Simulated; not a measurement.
# TePt: two normal modes frozen in, part 2 of 2

How does the energy of TePt (P6_3/mmc, No. 194; 4 atoms in the cell) change over two coordinates at once? A grid of runs gives the map.

DFT PBEsol, scalar-relativistic, plane waves, PAW. Earlier steps stand in the parts before.

## (8) Point (−0.166 Å, 0.000 Å)

input.yaml reads:

```yaml
crystal:
  lattice:
    - [4.2229881417, 0.0, 0.0]
    - [-2.1114940708, 3.6572150106, 0.0]
    - [0.0, 0.0, 5.5414485131]
  atoms:
    - { symbol: Te, position: [0.3333333333, 0.6666666667, 0.25] }
    - { symbol: Te, position: [0.6666666667, 0.3333333333, 0.75] }
    - { symbol: Pt, position: [-0.0393796985, 0.0, 0.0] }
    - { symbol: Pt, position: [0.0393796985, 0.0, 0.5] }
basis:
  ecutwfc: 420
kpoints:
  mp_grid: { grid: [12, 12, 8] }
hamiltonian:
  xc: pbesol
  pseudopotentials: { kind: paw, paw: { folder: soft_1 } }
scf:
  occupations: { method: gaussian, width: 0.15 }
output:
  forces: true
  stress: true
  eigenvalues: true
  write_density: true
  write_potential: true
  elf: true
  volumetric_format: npy
```

Launch:

```sh
$ dft run input.yaml --threads 2 --pin off --max-ram 4096MiB --backend cpu --events-out ev --progress --plain --runs-dir out
```

Standard output (excerpt; [...] marks lines left out):

```text
[...]
SCF converged after 8 iterations
Free energy (F): -38574.772162 eV
[...]
E sigma→0 (E₀):  -38574.759814 eV
Entropy (-TS):   -0.024696 eV (-6.174 meV/atom)
Fermi energy:    15.999282 eV
[...]
--- Forces (eV/Å), atoms counted from 1 ---
  atom   1  Te    -0.00000000    -0.14398118     0.00000000
  atom   2  Te     0.00000000     0.14398118     0.00000000
  atom   3  Pt     0.27120850    -0.00000000     0.00000000
  atom   4  Pt    -0.27120850     0.00000000     0.00000000
[...]
--- Stress (GPa, compression-positive) ---
        1.564017      -0.000000       0.000000
       -0.000000       0.629188       0.000000
        0.000000      -0.000000      -0.350690
  P = ⅓ Tr σ = 0.6142 GPa (6.142 kbar)
--- Band table (eV; the first three rows and the last of 215) ---
[...]
```

Run time: 90 s. Hardware: 2 threads of Arm Neoverse N1, shared host; peak memory 0.71 GiB.

Axes a, b and c in the maps are those of this run's conventional cell (a, b, c = 4.223, 7.314, 5.541 Å).

Density in a lattice plane of the grid's cell (edges 4.22 and 5.54 Å, at 0.500 of the third edge), which holds Pt.

Ten even steps from '0' (0.12 e/Å³) to '9' (11.55 e/Å³):
```
000001478863100000
000000235431000000
000000011100000000
000000000000000000
000000000000000000
000000000000000000
000000000111000000
000000013453200000
000000136887410000
000000147998520000
000000136887410000
000000013453200000
000000000111000000
000000000000000000
000000000000000000
000000000000000000
000000011100000000
000000235431000000
000001478863100000
000002589974100000
```
Columns run along the first of these edges and rows up along the second, over one cell in 18 and 20 even steps from the bottom left corner. Atoms in the plane (fractional): Pt at (0.46, 0.00), Pt at (0.54, 0.50).

ELF in the same plane.

Values, 12 rows by 10 columns:
```
0.27 0.31 0.31 0.46 0.56 0.57 0.50 0.30 0.25 0.24
0.43 0.42 0.34 0.28 0.34 0.36 0.28 0.25 0.29 0.39
0.45 0.44 0.34 0.26 0.27 0.29 0.27 0.26 0.34 0.44
0.43 0.39 0.29 0.25 0.28 0.36 0.34 0.28 0.34 0.42
0.27 0.24 0.25 0.30 0.50 0.57 0.56 0.46 0.31 0.31
0.16 0.16 0.25 0.36 0.55 0.59 0.58 0.52 0.31 0.24
0.27 0.24 0.25 0.30 0.50 0.57 0.56 0.46 0.31 0.31
0.43 0.39 0.29 0.25 0.28 0.36 0.34 0.28 0.34 0.42
0.45 0.44 0.34 0.26 0.27 0.29 0.27 0.26 0.34 0.44
0.43 0.42 0.34 0.28 0.34 0.36 0.28 0.25 0.29 0.39
0.27 0.31 0.31 0.46 0.56 0.57 0.50 0.30 0.25 0.24
0.16 0.24 0.31 0.52 0.58 0.59 0.55 0.36 0.25 0.16
```
Columns run along the first of these edges and rows up along the second, over one cell in 10 and 12 even steps from the bottom left corner. Atoms in the plane (fractional): Pt at (0.46, 0.00), Pt at (0.54, 0.50).

Both are smooth fields of the valence electrons: close to the nuclei they are not physical.

The highest ELF values outside the cores: 0.54 beside Te, off the lines to its neighbours, 1.2 Å from Te; 0.53 on the Te–Pt line, 1.2 Å from Te.

On the map this point reads 0.039 eV.

## (9) Grid point (0.000 Å, −0.228 Å)

input.yaml reads:

```yaml
crystal:
  lattice:
    - [4.2229881417, 0.0, 0.0]
    - [-2.1114940708, 3.6572150106, 0.0]
    - [0.0, 0.0, 5.5414485131]
  atoms:
    - { symbol: Te, position: [0.2793431273, 0.6666666667, 0.25] }
    - { symbol: Te, position: [0.7206568727, 0.3333333333, 0.75] }
    - { symbol: Pt, position: [0.0, 0.0, 0.0] }
    - { symbol: Pt, position: [0.0, 0.0, 0.5] }
basis:
  ecutwfc: 420
kpoints:
  mp_grid: { grid: [12, 12, 8] }
hamiltonian:
  xc: pbesol
  pseudopotentials: { kind: paw, paw: { folder: soft_1 } }
scf:
  occupations: { method: gaussian, width: 0.15 }
output:
  forces: true
  stress: true
  eigenvalues: true
```

Launch:

```sh
$ dft run input.yaml --threads 2 --pin off --max-ram 4096MiB --backend cpu --events-out ev --progress --plain --runs-dir out
```

Standard output (excerpt; [...] marks lines left out):

```text
Warning: <dir> the record states the generating functional pbe (its physics header spells it `PBE`), which answers neither for hamiltonian.xc's functional nor for the pbesol family's — results may be inconsistent (PPs are generated against a specific XC)
[...]
Warning: RAYON_NUM_THREADS=2 ignored (pool sized by the plan → 2); use --threads N
[...]
[... 4 set-up lines as earlier in the session ...]
[...]
E sigma→0 (E₀):  -38574.490052 eV
Entropy (-TS):   -0.022389 eV (-5.597 meV/atom)
Fermi energy:    16.004364 eV
[...]
--- Forces (eV/Å), atoms counted from 1 ---
  atom   1  Te     1.41207765    -0.20598775     0.00000000
  atom   2  Te    -1.41207765     0.20598775     0.00000000
  atom   3  Pt     0.00000000    -0.00000000     0.00000000
  atom   4  Pt     0.00000000    -0.00000000     0.00000000
[...]
--- Stress (GPa, compression-positive) ---
        4.124855      -1.988107       0.000000
       -1.988106       2.440086       0.000000
        0.000000       0.000000       2.745034
  P = ⅓ Tr σ = 3.1033 GPa (31.033 kbar)
--- Band table (eV; the first three rows and the last of 370) ---
[...]
```

Run time: 69 s. Hardware: 2 threads of Arm Neoverse N1, shared host; peak memory 0.99 GiB.

On the map this point reads 0.31 eV.

## (10) The run at (−0.499 Å, −0.152 Å)

input.yaml reads:

```yaml
crystal:
  lattice:
    - [4.2229881417, 0.0, 0.0]
    - [-2.1114940708, 3.6572150106, 0.0]
    - [0.0, 0.0, 5.5414485131]
  atoms:
    - { symbol: Te, position: [0.2973398626, 0.6666666667, 0.25] }
    - { symbol: Te, position: [0.7026601374, 0.3333333333, 0.75] }
    - { symbol: Pt, position: [-0.1181627756, 0.0, 0.0] }
    - { symbol: Pt, position: [0.1181627756, 0.0, 0.5] }
basis:
  ecutwfc: 420
kpoints:
  mp_grid: { grid: [12, 12, 8] }
hamiltonian:
  xc: pbesol
  pseudopotentials: { kind: paw, paw: { folder: soft_1 } }
scf:
  occupations: { method: gaussian, width: 0.15 }
output:
  forces: true
  stress: true
  eigenvalues: true
```

Launch:

```sh
$ dft run input.yaml --threads 2 --pin off --max-ram 4096MiB --backend cpu --events-out ev --progress --plain --runs-dir out
```

Standard output (excerpt; [...] marks lines left out):

```text
Warning: <dir> the record states the generating functional pbe (its physics header spells it `PBE`), which answers neither for hamiltonian.xc's functional nor for the pbesol family's — results may be inconsistent (PPs are generated against a specific XC)
[...]
Warning: RAYON_NUM_THREADS=2 ignored (pool sized by the plan → 2); use --threads N
[...]
[... 4 set-up lines as earlier in the session ...]
[...]
E sigma→0 (E₀):  -38573.761284 eV
Entropy (-TS):   -0.019868 eV (-4.967 meV/atom)
Fermi energy:    16.065007 eV
[...]
--- Forces (eV/Å), atoms counted from 1 ---
  atom   1  Te     1.77966671    -2.03300590    -1.57781656
  atom   2  Te    -1.77966671     2.03300590    -1.57781656
  atom   3  Pt     2.63929832    -1.37639959     1.57781441
  atom   4  Pt    -2.63929832     1.37639959     1.57781441
[...]
--- Stress (GPa, compression-positive) ---
       15.039376      -5.009246       0.000000
       -5.009247       8.808949       0.000000
        0.000000       0.000000       6.858851
  P = ⅓ Tr σ = 10.2357 GPa (102.357 kbar)
--- Band table (eV; the first three rows and the last of 370) ---
[...]
```

It took 1.9 min on 2 threads of Arm Neoverse N1, shared host; peak memory 1 GiB.

Energy on the map's scale: 1.04 eV.

## (11) Grid point (0.000 Å, −0.076 Å)

input.yaml reads:

```yaml
crystal:
  lattice:
    - [4.2229881417, 0.0, 0.0]
    - [-2.1114940708, 3.6572150106, 0.0]
    - [0.0, 0.0, 5.5414485131]
  atoms:
    - { symbol: Te, position: [0.315336598, 0.6666666667, 0.25] }
    - { symbol: Te, position: [0.684663402, 0.3333333333, 0.75] }
    - { symbol: Pt, position: [0.0, 0.0, 0.0] }
    - { symbol: Pt, position: [0.0, 0.0, 0.5] }
basis:
  ecutwfc: 420
kpoints:
  mp_grid: { grid: [12, 12, 8] }
hamiltonian:
  xc: pbesol
  pseudopotentials: { kind: paw, paw: { folder: soft_1 } }
scf:
  occupations: { method: gaussian, width: 0.15 }
output:
  forces: true
  stress: true
  eigenvalues: true
  write_density: true
  write_potential: true
  elf: true
  volumetric_format: npy
```

Launch:

```sh
$ dft run input.yaml --threads 2 --pin off --max-ram 4096MiB --backend cpu --events-out ev --progress --plain --runs-dir out
```

Standard output (excerpt; [...] marks lines left out):

```text
[...]
SCF converged after 8 iterations
Free energy (F): -38574.777841 eV
[...]
E sigma→0 (E₀):  -38574.764879 eV
Entropy (-TS):   -0.025924 eV (-6.481 meV/atom)
Fermi energy:    15.995305 eV
[...]
--- Forces (eV/Å), atoms counted from 1 ---
  atom   1  Te     0.44058051    -0.01525783     0.00000000
  atom   2  Te    -0.44058051     0.01525783     0.00000000
  atom   3  Pt     0.00000000     0.00000000     0.00000000
  atom   4  Pt     0.00000000     0.00000000     0.00000000
[...]
--- Stress (GPa, compression-positive) ---
        0.475414      -0.400442       0.000000
       -0.400442       0.305246       0.000000
        0.000000       0.000000       0.277653
  P = ⅓ Tr σ = 0.3528 GPa (3.528 kbar)
--- Band table (eV; the first three rows and the last of 370) ---
[...]
```

Run time: 92 s. Hardware: 2 threads of Arm Neoverse N1, shared host; peak memory 0.98 GiB.

Density in a lattice plane of the grid's cell (edges 4.22 and 5.54 Å, at 0.000 of the third edge), which holds Pt.

Ten even steps from ' ' (0.12 e/Å³) to '@' (11.77 e/Å³):
```
%%##++::                      ::++##
++==::..                      ..::==
....                              ..
                                    
                                    
                                    
....                              ..
++==::..                      ..::==
%%##++::                      ::++##
@@%%**--                      --**%%
%%##++::                      ::++##
++==::..                      ..::==
....                              ..
                                    
                                    
                                    
....                              ..
++==::..                      ..::==
%%##++::                      ::++##
@@%%**--                      --**%%
```
Columns run along the first of these edges and rows up along the second, over one cell in 18 and 20 even steps from the bottom left corner. Atoms in the plane (fractional): Pt at (0.00, 0.00), Pt at (0.00, 0.50).

ELF in the same plane.

Values, 12 rows by 10 columns:
```
0.57 0.55 0.39 0.28 0.26 0.26 0.29 0.29 0.38 0.55
0.36 0.31 0.26 0.29 0.39 0.43 0.41 0.33 0.27 0.31
0.29 0.27 0.24 0.31 0.43 0.46 0.44 0.35 0.26 0.27
0.36 0.31 0.26 0.29 0.39 0.43 0.41 0.33 0.27 0.31
0.57 0.55 0.39 0.28 0.26 0.26 0.29 0.29 0.38 0.55
0.62 0.56 0.45 0.28 0.20 0.14 0.20 0.28 0.45 0.56
0.57 0.55 0.38 0.29 0.29 0.26 0.26 0.28 0.39 0.55
0.36 0.31 0.27 0.33 0.41 0.43 0.39 0.29 0.26 0.31
0.29 0.27 0.26 0.35 0.44 0.46 0.43 0.31 0.24 0.27
0.36 0.31 0.27 0.33 0.41 0.43 0.39 0.29 0.26 0.31
0.57 0.55 0.38 0.29 0.29 0.26 0.26 0.28 0.39 0.55
0.62 0.56 0.45 0.28 0.20 0.14 0.20 0.28 0.45 0.56
```
Columns run along the first of these edges and rows up along the second, over one cell in 10 and 12 even steps from the bottom left corner. Atoms in the plane (fractional): Pt at (0.00, 0.00), Pt at (0.00, 0.50).

Both are smooth fields of the valence electrons: close to the nuclei they are not physical.

Maxima of ELF outside the ion cores: 0.53 beside Te, off the lines to its neighbours, 1.2 Å from Te; 0.53 on the Te–Pt line, 1.2 Å from Te.

Energy on the map's scale: 0.033 eV.

## (12) The run at (−0.333 Å, −0.152 Å)

input.yaml reads:

```yaml
crystal:
  lattice:
    - [4.2229881417, 0.0, 0.0]
    - [-2.1114940708, 3.6572150106, 0.0]
    - [0.0, 0.0, 5.5414485131]
  atoms:
    - { symbol: Te, position: [0.2973398626, 0.6666666667, 0.25] }
    - { symbol: Te, position: [0.7026601374, 0.3333333333, 0.75] }
    - { symbol: Pt, position: [-0.078783077, 0.0, 0.0] }
    - { symbol: Pt, position: [0.078783077, 0.0, 0.5] }
basis:
  ecutwfc: 420
kpoints:
  mp_grid: { grid: [12, 12, 8] }
hamiltonian:
  xc: pbesol
  pseudopotentials: { kind: paw, paw: { folder: soft_1 } }
scf:
  occupations: { method: gaussian, width: 0.15 }
output:
  forces: true
  stress: true
  eigenvalues: true
```

Launch:

```sh
$ dft run input.yaml --threads 2 --pin off --max-ram 4096MiB --backend cpu --events-out ev --progress --plain --runs-dir out
```

Standard output (excerpt; [...] marks lines left out):

```text
[...]
SCF converged after 8 iterations
Free energy (F): -38574.381456 eV
[...]
E sigma→0 (E₀):  -38574.371087 eV
Entropy (-TS):   -0.020737 eV (-5.184 meV/atom)
Fermi energy:    16.036260 eV
[...]
--- Forces (eV/Å), atoms counted from 1 ---
  atom   1  Te     1.33344429    -0.82432827    -0.94011566
  atom   2  Te    -1.33344429     0.82432827    -0.94011566
  atom   3  Pt     1.15261649    -0.76577924     0.94010992
  atom   4  Pt    -1.15261649     0.76577924     0.94010992
[...]
--- Stress (GPa, compression-positive) ---
        7.861657      -2.965072       0.000000
       -2.965073       4.067542       0.000000
        0.000000       0.000000       1.909344
  P = ⅓ Tr σ = 4.6128 GPa (46.128 kbar)
--- Band table (eV; the first three rows and the last of 370) ---
[...]
```

Wall time 2 min (2 threads of Arm Neoverse N1, shared host); peak memory 1 GiB.

Energy on the map's scale: 0.43 eV.

## (13) Grid point (−0.333 Å, 0.000 Å)

input.yaml, as its differences from that of step 12:

```diff
@@ -6,4 +6,4 @@
   atoms:
-    - { symbol: Te, position: [0.2973398626, 0.6666666667, 0.25] }
-    - { symbol: Te, position: [0.7026601374, 0.3333333333, 0.75] }
+    - { symbol: Te, position: [0.3333333333, 0.6666666667, 0.25] }
+    - { symbol: Te, position: [0.6666666667, 0.3333333333, 0.75] }
     - { symbol: Pt, position: [-0.078783077, 0.0, 0.0] }
```

Launch:

```sh
$ dft run input.yaml --threads 2 --pin off --max-ram 4096MiB --backend cpu --events-out ev --progress --plain --runs-dir out
```

Standard output (excerpt; [...] marks lines left out):

```text
Warning: <dir> the record states the generating functional pbe (its physics header spells it `PBE`), which answers neither for hamiltonian.xc's functional nor for the pbesol family's — results may be inconsistent (PPs are generated against a specific XC)
[...]
Warning: RAYON_NUM_THREADS=2 ignored (pool sized by the plan → 2); use --threads N
[...]
[... 4 set-up lines as earlier in the session ...]
[...]
E sigma→0 (E₀):  -38574.572904 eV
Entropy (-TS):   -0.019960 eV (-4.990 meV/atom)
Fermi energy:    16.034556 eV
[...]
--- Forces (eV/Å), atoms counted from 1 ---
  atom   1  Te    -0.00000000    -0.67716118     0.00000000
  atom   2  Te     0.00000000     0.67716118    -0.00000000
  atom   3  Pt     0.96828114    -0.00000000     0.00000000
  atom   4  Pt    -0.96828114     0.00000000     0.00000000
[...]
--- Stress (GPa, compression-positive) ---
        6.443055      -0.000000       0.000000
       -0.000000       2.650877      -0.000000
        0.000000      -0.000000       0.014006
  P = ⅓ Tr σ = 3.0360 GPa (30.360 kbar)
--- Band table (eV; the first three rows and the last of 215) ---
[...]
```

Wall time 68 s (2 threads of Arm Neoverse N1, shared host); peak memory 0.71 GiB.

Energy on the map's scale: 0.23 eV.

## (14) Variant: ecutwfc 250 eV

input.yaml, as its differences from that of step 13:

```diff
@@ -11,3 +11,3 @@
 basis:
-  ecutwfc: 420
+  ecutwfc: "250 eV"
 kpoints:
@@ -21,3 +21,3 @@
   forces: true
+  eigenvalues: true
   stress: true
-  eigenvalues: true
```

Launch:

```sh
$ dft run input.yaml --threads 2 --pin off --max-ram 4096MiB --backend cpu --events-out ev --progress --plain --runs-dir out
```

Standard output (excerpt; [...] marks lines left out):

```text
Warning: basis.ecutwfc = 250 eV is below the records' recommended 420 eV, and the density's cutoff is lower with it unless basis.ecutrho_ratio is high enough to keep the records' density cutoff: compare with a run at a higher cutoff
Warning: <dir> the record states the generating functional pbe (its physics header spells it `PBE`), which answers neither for hamiltonian.xc's functional nor for the pbesol family's — results may be inconsistent (PPs are generated against a specific XC)
[...]
Warning: RAYON_NUM_THREADS=2 ignored (pool sized by the plan → 2); use --threads N
[...]
[... 2 set-up lines as earlier in the session ...]
[...]
SCF converged after 8 iterations
Free energy (F): -38570.471268 eV
[...]
E sigma→0 (E₀):  -38570.461405 eV
Entropy (-TS):   -0.019726 eV (-4.932 meV/atom)
Fermi energy:    16.040549 eV
[...]
--- Forces (eV/Å), atoms counted from 1 ---
  atom   1  Te    -0.00000000    -0.40229346     0.00000000
  atom   2  Te     0.00000000     0.40229346     0.00000000
  atom   3  Pt     0.80934075    -0.00000000     0.00000000
  atom   4  Pt    -0.80934075     0.00000000     0.00000000
[...]
--- Stress (GPa, compression-positive) ---
        5.137650      -0.000000       0.000000
       -0.000000       3.456149       0.000000
        0.000000       0.000000       1.156768
  P = ⅓ Tr σ = 3.2502 GPa (32.502 kbar)
--- Band table (eV; the first three rows and the last of 215) ---
[...]
```

Wall time 30 s (2 threads of Arm Neoverse N1, shared host); peak memory 0.48 GiB.

```
    run     ending  energy change  pressure (GPa)  gap (eV)  force (eV/Å)  cycles  time
step 13  converged              0             3.0      0.00          0.97       8  68 s
variant  converged  +1.03 eV/atom             3.3      0.00          0.81       8  30 s
```

Changing the cutoff moves the energy by +1.03 eV/atom, and the largest force goes from 0.97 to 0.81 eV/Å. The lower cutoff gives the higher energy: the smaller basis describes the state less well. The log warns that the cutoff is under what these potentials recommend, so the shift is basis error. Cost: 30 s against 68 s. The variant is not converged in its settings.

## (15) Energy over the grid

16 points were computed, 33 more follow by symmetry. Energies in eV, from the relaxed high-symmetry cell:

```
amplitude of mode 7 (111 cm⁻¹), largest displacement (Å) ↓, amplitude of mode 4 (41 cm⁻¹), largest displacement (Å) →  −0.499  −0.333  −0.166  0.000  0.166  0.333  0.499
                                                                                                                0.228    1.38    0.69    0.39   0.31   0.39   0.69   1.38
                                                                                                                0.152    1.04    0.43    0.19   0.13   0.19   0.43   1.04
                                                                                                                0.076    0.84    0.28    0.08   0.03   0.08   0.28   0.84
                                                                                                                0.000    0.77    0.23    0.04   0.00   0.04   0.23   0.77
                                                                                                               −0.076    0.84    0.28    0.08   0.03   0.08   0.28   0.84
                                                                                                               −0.152    1.04    0.43    0.19   0.13   0.19   0.43   1.04
                                                                                                               −0.228    1.38    0.69    0.39   0.31   0.39   0.69   1.38
```

The pressure (GPa) at each point:

| amplitude of mode 7 (111 cm⁻¹), largest displacement (Å) ↓, amplitude of mode 4 (41 cm⁻¹), largest displacement (Å) → | −0.499 | −0.333 | −0.166 | 0.000 | 0.166 | 0.333 | 0.499 |
| --- | --- | --- | --- | --- | --- | --- | --- |
| 0.228 | 12.4 | 6.6 | 3.8 | 3.1 | 3.8 | 6.6 | 12.4 |
| 0.152 | 10.2 | 4.6 | 2.1 | 1.4 | 2.1 | 4.6 | 10.2 |
| 0.076 | 8.9 | 3.4 | 1.0 | 0.4 | 1.0 | 3.4 | 8.9 |
| 0.000 | 8.5 | 3.0 | 0.6 | 0.0 | 0.6 | 3.0 | 8.5 |
| −0.076 | 8.9 | 3.4 | 1.0 | 0.4 | 1.0 | 3.4 | 8.9 |
| −0.152 | 10.2 | 4.6 | 2.1 | 1.4 | 2.1 | 4.6 | 10.2 |
| −0.228 | 12.4 | 6.6 | 3.8 | 3.1 | 3.8 | 6.6 | 12.4 |

## (16) What came out

What follows sums up all 2 parts.

| quantity | value |
| --- | --- |
| lowest point | (0.000 Å, 0.000 Å), 0.00 eV |
| highest computed point | (−0.499 Å, −0.228 Å), 1.38 eV above the lowest |
| modes | 12 from 0 to 157 cm⁻¹ |
| pressure (GPa) | 0.0 at (0.000 Å, 0.000 Å) to 12.4 at (−0.499 Å, −0.228 Å); 0.0 at the lowest point |
| time for all points | 26 min on 2 threads, shared host |
| step 6, run with scf.algorithm density_mixing, accuracy low, ecutwfc left out (against step 5) | 0.0 meV/atom |
| step 14, run with ecutwfc 250 eV (against step 13) | +1.03 eV/atom; the largest force goes from 0.97 to 0.81 eV/Å |

What this shows: The cell is stable against its own zone-centre modes, which says nothing of other wave vectors. The lowest computed point is at (0.000 Å, 0.000 Å), which is the relaxed high-symmetry cell itself. The grid shows no well of another kind. The highest computed point, (−0.499 Å, −0.228 Å), lies 1.38 eV above the lowest. Round the minimum the two coordinates are nearly uncoupled. Spin-orbit coupling is left out for Pt, Te.
